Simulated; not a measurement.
# GaFe3: a trial structure relaxed, part 2 of 2

Where does GaFe3 go from the start given, structure listed in a database for this formula (P6_3/mmc, No. 194)?

DFT PBE, scalar-relativistic, plane waves, PAW.

## Step 3: Relaxing cell and atoms

Contents of input.yaml:

```yaml
crystal:
  lattice:
    - [5.1636928254, 0.0, 0.0]
    - [-2.5818464127, 4.4718891642, 0.0]
    - [0.0, 0.0, 4.21834133]
  atoms:
    - { symbol: Ga, position: [0.33333333, 0.66666667, 0.75], spin: -0.12 }
    - { symbol: Ga, position: [0.66666667, 0.33333333, 0.25], spin: -0.12 }
    - { symbol: Fe, position: [0.8402868, 0.1597132, 0.75], spin: 2.49 }
    - { symbol: Fe, position: [0.8402868, 0.68057361, 0.75], spin: 2.49 }
    - { symbol: Fe, position: [0.31942639, 0.1597132, 0.75], spin: 2.49 }
    - { symbol: Fe, position: [0.1597132, 0.8402868, 0.25], spin: 2.49 }
    - { symbol: Fe, position: [0.1597132, 0.31942639, 0.25], spin: 2.49 }
    - { symbol: Fe, position: [0.68057361, 0.8402868, 0.25], spin: 2.49 }
basis:
  ecutwfc: 420
kpoints:
  mp_grid: { grid: [12, 12, 10] }
hamiltonian:
  xc: pbe
scf:
  occupations: { method: gaussian, width: 0.1 }
output:
  forces: true
  stress: true
  eigenvalues: true
  populations: true
magnetization:
  spin_polarized: true
relax:
  adjacent_minimum: "off"
  f_tol: 0.01
  max_steps: 80
  cell: { stress_tol: 0.05 }
```

The run is started by

```
> dft run input.yaml --threads 1 --pin off --max-ram 2560MiB --backend cpu --events-out ev --progress --plain --runs-dir out
```

Standard output:

```text
Warning: RAYON_NUM_THREADS=1 ignored (pool sized by the plan → 1); use --threads N
Engine: dft, x86_64-unknown-linux-gnu
Pseudopotentials: kind: paw
Pseudopotential: Ga, paw, valence charge 13, recommended cutoff 420 eV (normal), Ga.paw
Pseudopotential: Fe, paw, valence charge 16, recommended cutoff 420 eV (normal), Fe.paw
Functional definition: PBE
  parameter kappa = 0.804
  parameter beta = 0.06672455060314922
  exchange = pbe_x(kappa = kappa, mu = beta*pi^2/3)
  correlation = pbe_c(beta = beta)
Crystal: 8 atoms, lattice volume = 97.408 Å³
Basis set: ecut = 420 eV, 1881 PW (Γ), exchange–correlation on 72×72×60 points (8 copies of the dense FFT grid, shifted against one another)
Bands: 83, of which v1, the nominal top of the filled ones, is band 61 counted from 1 (60 counted from 0)
Symmetry: 24 space group operations
Space group: P63/mmc (ITA 194), of the structure as read, at distance tolerance 4.6e-5 Å
Magnetic group: BNS 194.263 (UNI 1493), of the structure as read, at distance tolerance 4.6e-5 Å
k-points: 114 of 1440
Non-local potential: Ga, projectors of the file, l = 0: 2, l = 1: 2, l = 2: 3, l = 3: 1
Non-local potential: Fe, projectors of the file, l = 0: 3, l = 1: 2, l = 2: 3, l = 3: 1
PAW form: soft (Blöchl's): semilocal exchange-correlation on the pseudo side does not see the compensation charge
PAW one-centre angular grid: Ga, 590 points (default); XC on 64 Gauss nodes
PAW one-centre angular grid: Fe, 590 points (default); XC on 64 Gauss nodes
Initial density: superposition of atomic densities (chi_scale 0.1, normalization cell)
Starting moments: Σ|m| = 15.18 μB on 8 of 8 sites
Initial wavefunctions: pseudopotential atomic-orbital guess
Functional: x = pbe(κ = 0.804, μ = 0.2195149727645171), c = pbe(β = 0.06672455060314922)
SCF iter   1: F=—  HF=-34443.930504 eV  |F-HF|=—  |Δ(HF+E_count)|=         —  Δρ=5.52e-2 (↑3.11e-2 ↓5.52e-2)  dr2=5.26e0  dr2_m=3.81e-1  M=13.587 μB ∫|m|=14.246 μB  β_m=0.30  ethr=3.10e-3  ⟨swp⟩=5.2  Hψ=58663  notcnv=0  defer=429
Mixer restart at iter 1: flushing history
preconditioner: auto → Kerker (q_TF=auto, 2.833 Å⁻¹)  [metal: Δε(μ)=0.002 eV  Ē_g=10.541 eV  σ=0.100 eV  W_gap=0.01  n_scr=32 (ndim 8)  ℏωp=32.4 eV  f_vac=0.000  D(μ)=4.53/eV (n_scr^D=44)]
spin=Collinear: Kerker preconditioning applied to the charge; magnetization (m = ρ↑ − ρ↓) channel mixes plain (no charge-response kernel on spin).
SCF iter   2: F=—  HF=-34445.092175 eV  |F-HF|=—  |Δ(HF+E_count)|=    1.16e0  Δρ=3.19e-2 (↑1.48e-2 ↓3.19e-2)  dr2=2.02e0  dr2_m=2.67e-1  M=13.622 μB ∫|m|=14.398 μB  β_m=0.43  ethr=3.10e-3  ⟨swp⟩=2.5  Hψ=29124  notcnv=0  defer=2231
SCF iter   3: F=—  HF=-34448.602120 eV  |F-HF|=—  |Δ(HF+E_count)|=    3.51e0  Δρ=1.42e-2 (↑1.17e-2 ↓1.42e-2)  dr2=9.41e-1  dr2_m=6.03e-2  M=13.498 μB ∫|m|=14.456 μB  β_m=0.65  ethr=1.66e-3  ⟨swp⟩=2.1  Hψ=21633  notcnv=0  defer=2233
SCF iter   4: F=—  HF=-34449.906853 eV  |F-HF|=—  |Δ(HF+E_count)|=    1.30e0  Δρ=6.87e-3 (↑6.87e-3 ↓6.18e-3)  dr2=2.96e-1  dr2_m=9.59e-4  M=13.326 μB ∫|m|=14.474 μB  β_m=0.82  ethr=7.71e-4  ⟨swp⟩=3.0  Hψ=30070  notcnv=0  defer=2228
SCF iter   5: F=—  HF=-34449.851646 eV  |F-HF|=—  |Δ(HF+E_count)|=         —  Δρ=5.95e-3 (↑5.95e-3 ↓4.03e-3)  dr2=5.51e-2  dr2_m=1.11e-3  M=13.242 μB ∫|m|=14.414 μB  β_m=0.82  ethr=2.43e-4  ⟨swp⟩=2.0  Hψ=29997  notcnv=0  defer=2230
Mixer restart at iter 5: flushing history
SCF iter   6: F=—  HF=-34449.877555 eV  |F-HF|=—  |Δ(HF+E_count)|=   2.59e-2  Δρ=3.91e-3 (↑3.91e-3 ↓2.03e-3)  dr2=1.52e-2  dr2_m=1.67e-3  M=13.296 μB ∫|m|=14.476 μB  β_m=0.65  ethr=4.52e-5  ⟨swp⟩=2.1  Hψ=37447  notcnv=0  defer=2238
SCF iter   7: F=—  HF=-34449.856412 eV  |F-HF|=—  |Δ(HF+E_count)|=   2.11e-2  Δρ=1.16e-3 (↑1.05e-3 ↓1.16e-3)  dr2=3.80e-3  dr2_m=1.55e-5  M=13.278 μB ∫|m|=14.449 μB  β_m=0.83  ethr=1.24e-5  ⟨swp⟩=2.0  Hψ=34257  notcnv=0  defer=2238
SCF iter   8: F=—  HF=-34449.856948 eV  |F-HF|=—  |Δ(HF+E_count)|=   5.37e-4  Δρ=7.60e-4 (↑7.60e-4 ↓3.53e-4)  dr2=5.54e-4  dr2_m=4.45e-5  M=13.292 μB ∫|m|=14.465 μB  β_m=0.82  ethr=3.11e-6  ⟨swp⟩=2.0  Hψ=24647  notcnv=0  defer=2238
SCF iter   9: F=—  HF=-34449.856892 eV  |F-HF|=—  |Δ(HF+E_count)|=   5.69e-5  Δρ=1.32e-4 (↑1.32e-4 ↓1.21e-4)  dr2=4.39e-5  dr2_m=3.75e-7  M=13.288 μB ∫|m|=14.460 μB  β_m=0.70  ethr=4.54e-7  ⟨swp⟩=2.0  Hψ=30231  notcnv=0  defer=2238
SCF iter  10: F=—  HF=-34449.856860 eV  |F-HF|=—  |Δ(HF+E_count)|=   3.12e-5  Δρ=8.38e-5 (↑8.38e-5 ↓6.97e-5)  dr2=2.01e-5  dr2_m=1.11e-7  M=13.288 μB ∫|m|=14.460 μB  β_m=0.85  ethr=3.60e-8  ⟨swp⟩=2.0  Hψ=21204  notcnv=0  defer=2238
SCF iter  11: F=—  HF=-34449.856856 eV  |F-HF|=—  |Δ(HF+E_count)|=   4.22e-6  Δρ=2.11e-5 (↑2.11e-5 ↓1.39e-5)  dr2=1.09e-6  dr2_m=1.81e-8  M=13.289 μB ∫|m|=14.461 μB  β_m=0.92  ethr=1.64e-8  ⟨swp⟩=2.0  Hψ=26832  notcnv=0  defer=2238
SCF iter  12: F=—  HF=-34449.856856 eV  |F-HF|=—  |Δ(HF+E_count)|=   3.98e-7  Δρ=3.12e-6 (↑3.12e-6 ↓1.74e-6)  dr2=2.00e-8  dr2_m=5.31e-10  M=13.289 μB ∫|m|=14.461 μB  β_m=0.95  ethr=8.92e-10  ⟨swp⟩=2.0  Hψ=26894  notcnv=0  defer=2238
SCF iter  13: F=-34449.856856 eV  HF=-34449.856856 eV  |F-HF|=1.50e-9  |Δ(HF+E_count)|=   5.38e-9  Δρ=8.31e-7 (↑6.18e-7 ↓8.31e-7)  dr2=1.80e-9  dr2_m=1.37e-11  M=13.289 μB ∫|m|=14.461 μB  ethr=1.64e-11  ⟨swp⟩=7.9  Hψ=81289  notcnv=0
SCF 1 converged in 13 iterations: F = -34449.856856 eV  dr2 = 1.80e-9
relax step   1: F+E_penalty+E_count = -34449.85685567 eV  Δ(F+E_penalty+E_count) = +0.000e0 eV  max|allowed force component| = 1.505e-2 eV/Å  Δτ_max = 0.0000 Å  P = -0.323 GPa  Ω = 97.408 Å³  (13 SCF iters, dr2 threshold 1.00e-7 eV, accepted)
[... 14 lines left out ...]
relax step   2: F+E_penalty+E_count = -34449.86031584 eV  Δ(F+E_penalty+E_count) = -3.460e-3 eV  max|allowed force component| = 1.004e-2 eV/Å  Δτ_max = 0.0001 Å  P = -0.129 GPa  Ω = 97.274 Å³  energy of the carried Pulay correction = +7.411e-5 eV  (6 SCF iters, dr2 threshold 8.00e-7 eV, accepted)
[... 12 lines left out ...]
relax step   3: F+E_penalty+E_count = -34449.86137294 eV  Δ(F+E_penalty+E_count) = -1.057e-3 eV  max|allowed force component| = 4.055e-4 eV/Å  Δτ_max = 0.0004 Å  P = -0.001 GPa  Ω = 97.183 Å³  energy of the carried Pulay correction = +1.250e-4 eV  (6 SCF iters, dr2 threshold 8.00e-7 eV, accepted)
[... 12 lines left out ...]
relax step   4: F+E_penalty+E_count = -34449.86124592 eV  Δ(F+E_penalty+E_count) = +1.270e-4 eV  max|allowed force component| = 5.739e-4 eV/Å  Δτ_max = 0.0000 Å  P = -0.001 GPa  Ω = 97.183 Å³  stress off target by 9.56e-3 GPa  SCF on the basis re-selected at this cell (its energy is not comparable with the rows above)  (7 SCF iters)
basis re-selected at this cell: Δ(F+E_penalty+E_count) = +1.270e-4 eV, ΔP = -0.001 GPa vs the last step (what re-selecting the basis moved, of the pressure what is left beyond the Pulay correction that the steps carried, after the strain that the cell walked since its last selection, with what the two solves' SCF thresholds leave and, on support functions, any second-order correction that the steps lacked; it is no measure of the basis error at this ecutwfc). This SCF's stress stands 9.56e-3 GPa from its target on what of the cell is left free (relax.cell.stress_tol is 5.00e-2 GPa) and its largest allowed force component is 5.74e-4 eV/Å (relax.f_tol is 1.00e-2 eV/Å): within both
SCF converged after 7 iterations
Magnetization: 13.2498 μB (67.6249 up, 54.3751 down)
Absolute magnetization: 14.4007 μB (∫|ρ↑−ρ↓|, with the PAW one-centre terms)
Spin contamination: 0.2885 ħ² per cell (⟨S²⟩ above its minimum at these occupations)
Per-site moments (μB) at R_I (Å): [(-0.11183415149188554, 1.0679164636939498), (-0.1118341514918851, 1.0679164636939495), (2.271015870681381, 1.0233688744277694), (2.2710158706813797, 1.0233688744277694), (2.271015870681383, 1.0233688744277694), (2.27101587068138, 1.0233688744277694), (2.27101587068138, 1.0233688744277694), (2.2710158706813828, 1.0233688744277694)]
Free energy (F): -34449.861246 eV
Harris-Foulkes:  -34449.861246 eV  (|F-HF|=1.46e-11)
Internal energy: -34449.838887 eV  (E = F + TS)
E sigma→0 (E₀):  -34449.850067 eV
Entropy (-TS):   -0.022359 eV (-2.795 meV/atom)
Fermi energy:    17.057727 eV
--- Per-component energies (eV) ---
  E_band       = -1296.419874
  E_kinetic    = 2338.314757
  E_local      = -16053.431552  (includes V_loc(G=0)·N_el)
  E_nonlocal   = 2165.342240
  E_hartree    = 6950.679066
  E_xc         = -846.835933
  E_vxc        = -1028.708225  (∫ρ·V_xc dr)
  E_paw        = -12178.041916  (= ΣΔE_a)
  E_vpaw       = -2619.300178  (= ΣTr[D̂ρ^β])
  E_aug_tail   = 0.004797  (compensation charges beyond the density's cutoff)
  E_ewald      = -16825.870346
  E_smearing   = -0.022359  (= −TS)
  E_closure    = -0.000000  (closes the sum)
  Σ components = -34449.861246   (vs F -34449.861246, Δ=0.00e0)
--- Forces (eV/Å), atoms counted from 1 ---
  atom   1  Ga     0.00000000     0.00000000     0.00000000
  atom   2  Ga     0.00000000    -0.00000000     0.00000000
  atom   3  Fe    -0.00049704     0.00028696     0.00000000
  atom   4  Fe     0.00000000    -0.00057393     0.00000000
  atom   5  Fe     0.00049704     0.00028696     0.00000000
  atom   6  Fe     0.00049704    -0.00028696     0.00000000
  atom   7  Fe     0.00000000     0.00057393     0.00000000
  atom   8  Fe    -0.00049704    -0.00028696     0.00000000
  max |Σ_I F_I| component: 1.16e-17 eV/Å
--- Stress (GPa, compression-positive) ---
       -0.006997       0.000000       0.000000
        0.000000      -0.006997       0.000000
        0.000000       0.000000       0.009563
  P = ⅓ Tr σ = -0.0015 GPa (-0.015 kbar)
--- Band table (eV; the first three rows and the last of 228) ---
  k-point 0 ↑: bands = ["-71.0629", "-71.0210", "-71.0210", "-71.0171", "-70.9985", "-70.9985", "-37.2190", "-37.2128", "-37.2128", "-37.1850", "-37.1850", "-37.1805", "-37.1604", "-37.1334", "-37.0851", "-37.0851", "-37.0490", "-36.9652", "-36.9652", "-36.9573", "-36.9573", "-36.9557", "-36.9557", "-36.9146", "2.5617", "2.5760", "2.5760", "2.5865", "2.5865", "2.5873", "2.5873", "2.6024", "2.6485", "2.6485", "6.7084", "10.2068", "12.4134", "12.6636", "12.9276", "12.9276", "13.0683", "13.2797", "13.2797", "13.5775", "13.5775", "13.8693", "13.8693", "14.3380", "14.4313", "14.6048", "14.6656", "14.6656", "14.9390", "14.9390", "15.4039", "15.4415", "15.4415", "15.6389", "15.6389", "15.8475", "15.8475", "15.8536", "15.8536", "16.6936", "16.7155", "16.8473", "16.8792", "17.4956", "17.6755", "17.6755", "18.8811", "18.8811", "20.5064", "22.5366", "24.4042", "24.4042", "25.1093", "25.1739", "25.1739", "25.5425", "27.0325", "27.0325", "27.5561"]
[... 3 lines left out ...]
--- Relaxed structure (3 steps of the walk, 3 accepted, 1 SCFs on fresh bases) ---
  F+E_penalty+E_count = -34449.86124592 eV   max|allowed force component| = 5.739e-4 eV/Å   (the final SCF, on the basis selected at the relaxed cell)
  cell:  # Å, volume = 97.1827 Å³
    - [5.176295468381311, 0.0, 0.0]
    - [-2.5881477341906556, 4.482803373112485, 0.0]
    - [0.0, 0.0, 4.188130996333688]
  atoms:
    - { symbol: Ga, position: [0.33333333333333337, 0.6666666666666666, 0.7499999999999998] }
    - { symbol: Ga, position: [0.6666666666666667, 0.33333333333333337, 0.24999999999999997] }
    - { symbol: Fe, position: [0.8402400419250139, 0.1597599580749862, 0.7499999999999998] }
    - { symbol: Fe, position: [0.840240041925014, 0.6804800838500277, 0.7499999999999998] }
    - { symbol: Fe, position: [0.3195199161499723, 0.1597599580749862, 0.7499999999999998] }
    - { symbol: Fe, position: [0.1597599580749861, 0.8402400419250139, 0.24999999999999997] }
    - { symbol: Fe, position: [0.1597599580749862, 0.3195199161499724, 0.24999999999999997] }
    - { symbol: Fe, position: [0.6804800838500277, 0.8402400419250139, 0.24999999999999997] }
--- Löwdin populations: 8 sites ---
  site symbol       q [e]    m [muB]
     0     Ga     13.9825    -0.3160
     1     Ga     13.9825    -0.3160
     2     Fe     15.5295     2.3348
     3     Fe     15.5295     2.3348
     4     Fe     15.5295     2.3348
     5     Fe     15.5295     2.3348
     6     Fe     15.5295     2.3348
     7     Fe     15.5295     2.3348
  spilling = 0.007032 (of n_electrons = 122.000000)
```

Run time: 8.1 min. Hardware: 1 thread of AMD EPYC 7B13 (Zen 3), shared host; peak memory 1.5 GiB.

Relaxation path:

```csv
step,E - E(step 1) (eV/cell),largest force component (eV/Å),pressure (GPa),volume (Å³)
1,0.0000,0.0151,-0.32,97.41
2,-0.0035,0.0100,-0.13,97.27
3,-0.0045,0.0004,0.00,97.18
4,-0.0044,0.0006,0.00,97.18
```

Step 1 is the start. Step 4 repeats the geometry before it on a plane-wave basis chosen anew for that cell, so its energy need not be comparable with the rows above.

|  | before | after | change |
| --- | --- | --- | --- |
| a (Å) | 5.164 | 5.176 | +0.2 % |
| b (Å) | 5.164 | 5.176 | +0.2 % |
| c (Å) | 4.218 | 4.188 | -0.7 % |
| volume (Å³/atom) | 12.18 | 12.15 | -0.2 % |
| shortest distance (Å) | 2.474 | 2.481 | +0.3 % |
| space group (0.01 Å) | P6_3/mmc | P6_3/mmc | same |

Forces and stress were held to the start's 24 operations: a distortion of lower symmetry was not tested.

Site by site:

| atom | moment in the atom's sphere (μB) | Löwdin electrons |
| --- | --- | --- |
| Ga1 | -0.11 | 13.98 |
| Ga2 | -0.11 | 13.98 |
| Fe3 | 2.27 | 15.53 |
| Fe4 | 2.27 | 15.53 |
| Fe5 | 2.27 | 15.53 |
| Fe6 | 2.27 | 15.53 |
| Fe7 | 2.27 | 15.53 |
| Fe8 | 2.27 | 15.53 |

The Löwdin counts miss 0.86 of the 122 electrons, which the atomic orbitals do not span, so they are no charges.

## Step 4: Variant: pseudopotentials.kind paw, pseudopotentials.source jth, occupations.width 0.01

Contents of input.yaml:

```yaml
crystal:
  lattice:
    - [5.1762954684, 0.0, 0.0]
    - [-2.5881477342, 4.4828033731, 0.0]
    - [0.0, 0.0, 4.1881309963]
  atoms:
    - { symbol: Ga, position: [0.3333333333, 0.6666666667, 0.75], spin: -0.12 }
    - { symbol: Ga, position: [0.6666666667, 0.3333333333, 0.25], spin: -0.12 }
    - { symbol: Fe, position: [0.8402400419, 0.1597599581, 0.75], spin: 2.49 }
    - { symbol: Fe, position: [0.8402400419, 0.6804800839, 0.75], spin: 2.49 }
    - { symbol: Fe, position: [0.3195199161, 0.1597599581, 0.75], spin: 2.49 }
    - { symbol: Fe, position: [0.1597599581, 0.8402400419, 0.25], spin: 2.49 }
    - { symbol: Fe, position: [0.1597599581, 0.3195199161, 0.25], spin: 2.49 }
    - { symbol: Fe, position: [0.6804800839, 0.8402400419, 0.25], spin: 2.49 }
basis:
  ecutwfc: 420
kpoints:
  mp_grid: { grid: [12, 12, 10] }
hamiltonian:
  xc: pbe
  pseudopotentials: { kind: paw, source: jth }
scf:
  occupations: { method: gaussian, width: 0.01 }
output:
  forces: true
  eigenvalues: true
  stress: true
magnetization:
  spin_polarized: true
```

The run is started by

```
> dft run input.yaml --threads 1 --pin off --max-ram 2560MiB --backend cpu --events-out ev --progress --plain --runs-dir out
```

Standard output (excerpt; [...] marks lines left out):

```text
Warning: basis.ecutwfc = 420 eV is below the records' recommended 3600 eV, and the density's cutoff is lower with it unless basis.ecutrho_ratio is high enough to keep the records' density cutoff: compare with a run at a higher cutoff
Warning: <dir> the checks of this Ga dataset prove no rule for summing its radial tables, as where they were carried onto another mesh than they were made on, and Gregory's rule is taken, under which a leading mesh point left out moves its sums only by what lay on the interval it spanned. [...]
Warning: <dir> the checks of this Fe dataset prove no rule for summing its radial tables, as where they were carried onto another mesh than they were made on, and Gregory's rule is taken, under which a leading mesh point left out moves its sums only by what lay on the interval it spanned. [...]
Warning: RAYON_NUM_THREADS=1 ignored (pool sized by the plan → 1); use --threads N
[...]
[... 1 set-up line as earlier in the session ...]
Pseudopotential: Ga, paw, valence charge 13, recommended cutoff 3600 eV (normal), Ga.paw
Pseudopotential: Fe, paw, valence charge 16, recommended cutoff 1320 eV (normal), Fe.paw
[... 1 set-up line as earlier in the session ...]
[...]
Crystal: 8 atoms, lattice volume = 97.183 Å³
[...]
SCF iter  11: F=-34442.309086 eV  HF=-34442.309086 eV  |F-HF|=4.02e-9  |Δ(HF+E_count)|=   1.86e-9  Δρ=1.04e-6 (↑1.04e-6 ↓7.65e-7)  dr2=3.10e-9  dr2_m=5.71e-11  M=13.229 μB ∫|m|=14.375 μB  ethr=6.77e-12  ⟨swp⟩=8.7  Hψ=81617  notcnv=0
[...]
SCF converged after 11 iterations
Magnetization: 13.2287 μB (67.6143 up, 54.3857 down)
Absolute magnetization: 14.3682 μB (∫|ρ↑−ρ↓|, with the PAW one-centre terms)
Spin contamination: 0.2847 ħ² per cell (⟨S²⟩ above its minimum at these occupations)
[...]
Free energy (F): -34442.309086 eV
[...]
E sigma→0 (E₀):  -34442.308979 eV
Entropy (-TS):   -0.000215 eV (-0.027 meV/atom)
Fermi energy:    18.598594 eV
[...]
--- Forces (eV/Å), atoms counted from 1 ---
  atom   1  Ga     0.00000000     0.00000000     0.00000000
  atom   2  Ga     0.00000000    -0.00000000     0.00000000
  atom   3  Fe     0.01497061    -0.00864328     0.00000000
  atom   4  Fe     0.00000000     0.01728657     0.00000000
  atom   5  Fe    -0.01497061    -0.00864328     0.00000000
  atom   6  Fe    -0.01497061     0.00864328     0.00000000
  atom   7  Fe     0.00000000    -0.01728657     0.00000000
  atom   8  Fe     0.01497061     0.00864328     0.00000000
[...]
--- Stress (GPa, compression-positive) ---
       -0.431289       0.000000       0.000000
       -0.000000      -0.431289       0.000000
        0.000000       0.000000      -0.462157
  P = ⅓ Tr σ = -0.4416 GPa (-4.416 kbar)
--- Band table (eV; the first three rows and the last of 228) ---
[...]
```

Wall time 1.7 min (1 thread of AMD EPYC 7B13 (Zen 3), shared host); peak memory 1.3 GiB.

| run | ending | energy change | pressure (GPa) | gap (eV) | abs. moment (μB) | force (eV/Å) | cycles | time |
| --- | --- | --- | --- | --- | --- | --- | --- | --- |
| step 3 | converged | - | 0.0 | 0.00 | 14.40 | 0.00 | - | 8.1 min |
| variant | converged | not comparable | -0.4 | 0.00 | 14.37 | 0.02 | 11 | 1.7 min |

After a change of potentials the difference of the totals has no physical meaning; the pressure goes from 0.0 to -0.4 GPa. The smearing changed too. The cutoff is far under what these potentials recommend, so these values carry a basis error that can be large.

## Step 5: Results

What follows sums up all 2 parts. Changes of volume or cell count from the first structure of part 1.

Formation energies count from the elements, computed with the same settings in runs not shown here.

```
                          quantity                                                                       value
                              cell  a = 5.176 Å, b = 5.176 Å, c = 4.188 Å, α = 90.00°, β = 90.00°, γ = 120.00°
                       space group                                                          P6_3/mmc (No. 194)
                            volume                                                               12.15 Å³/atom
                   gap on the mesh                                                                none (metal)
formation energy from the elements                                                              -0.112 eV/atom
                    largest moment                                                                     2.27 μB
```

In words: The space group stayed P6_3/mmc, and from the first guess the volume went from 12.18 to 12.15 Å³/atom. With -0.11 eV/atom it lies under the elements, which doesn't yet make it stable against other compounds of them.
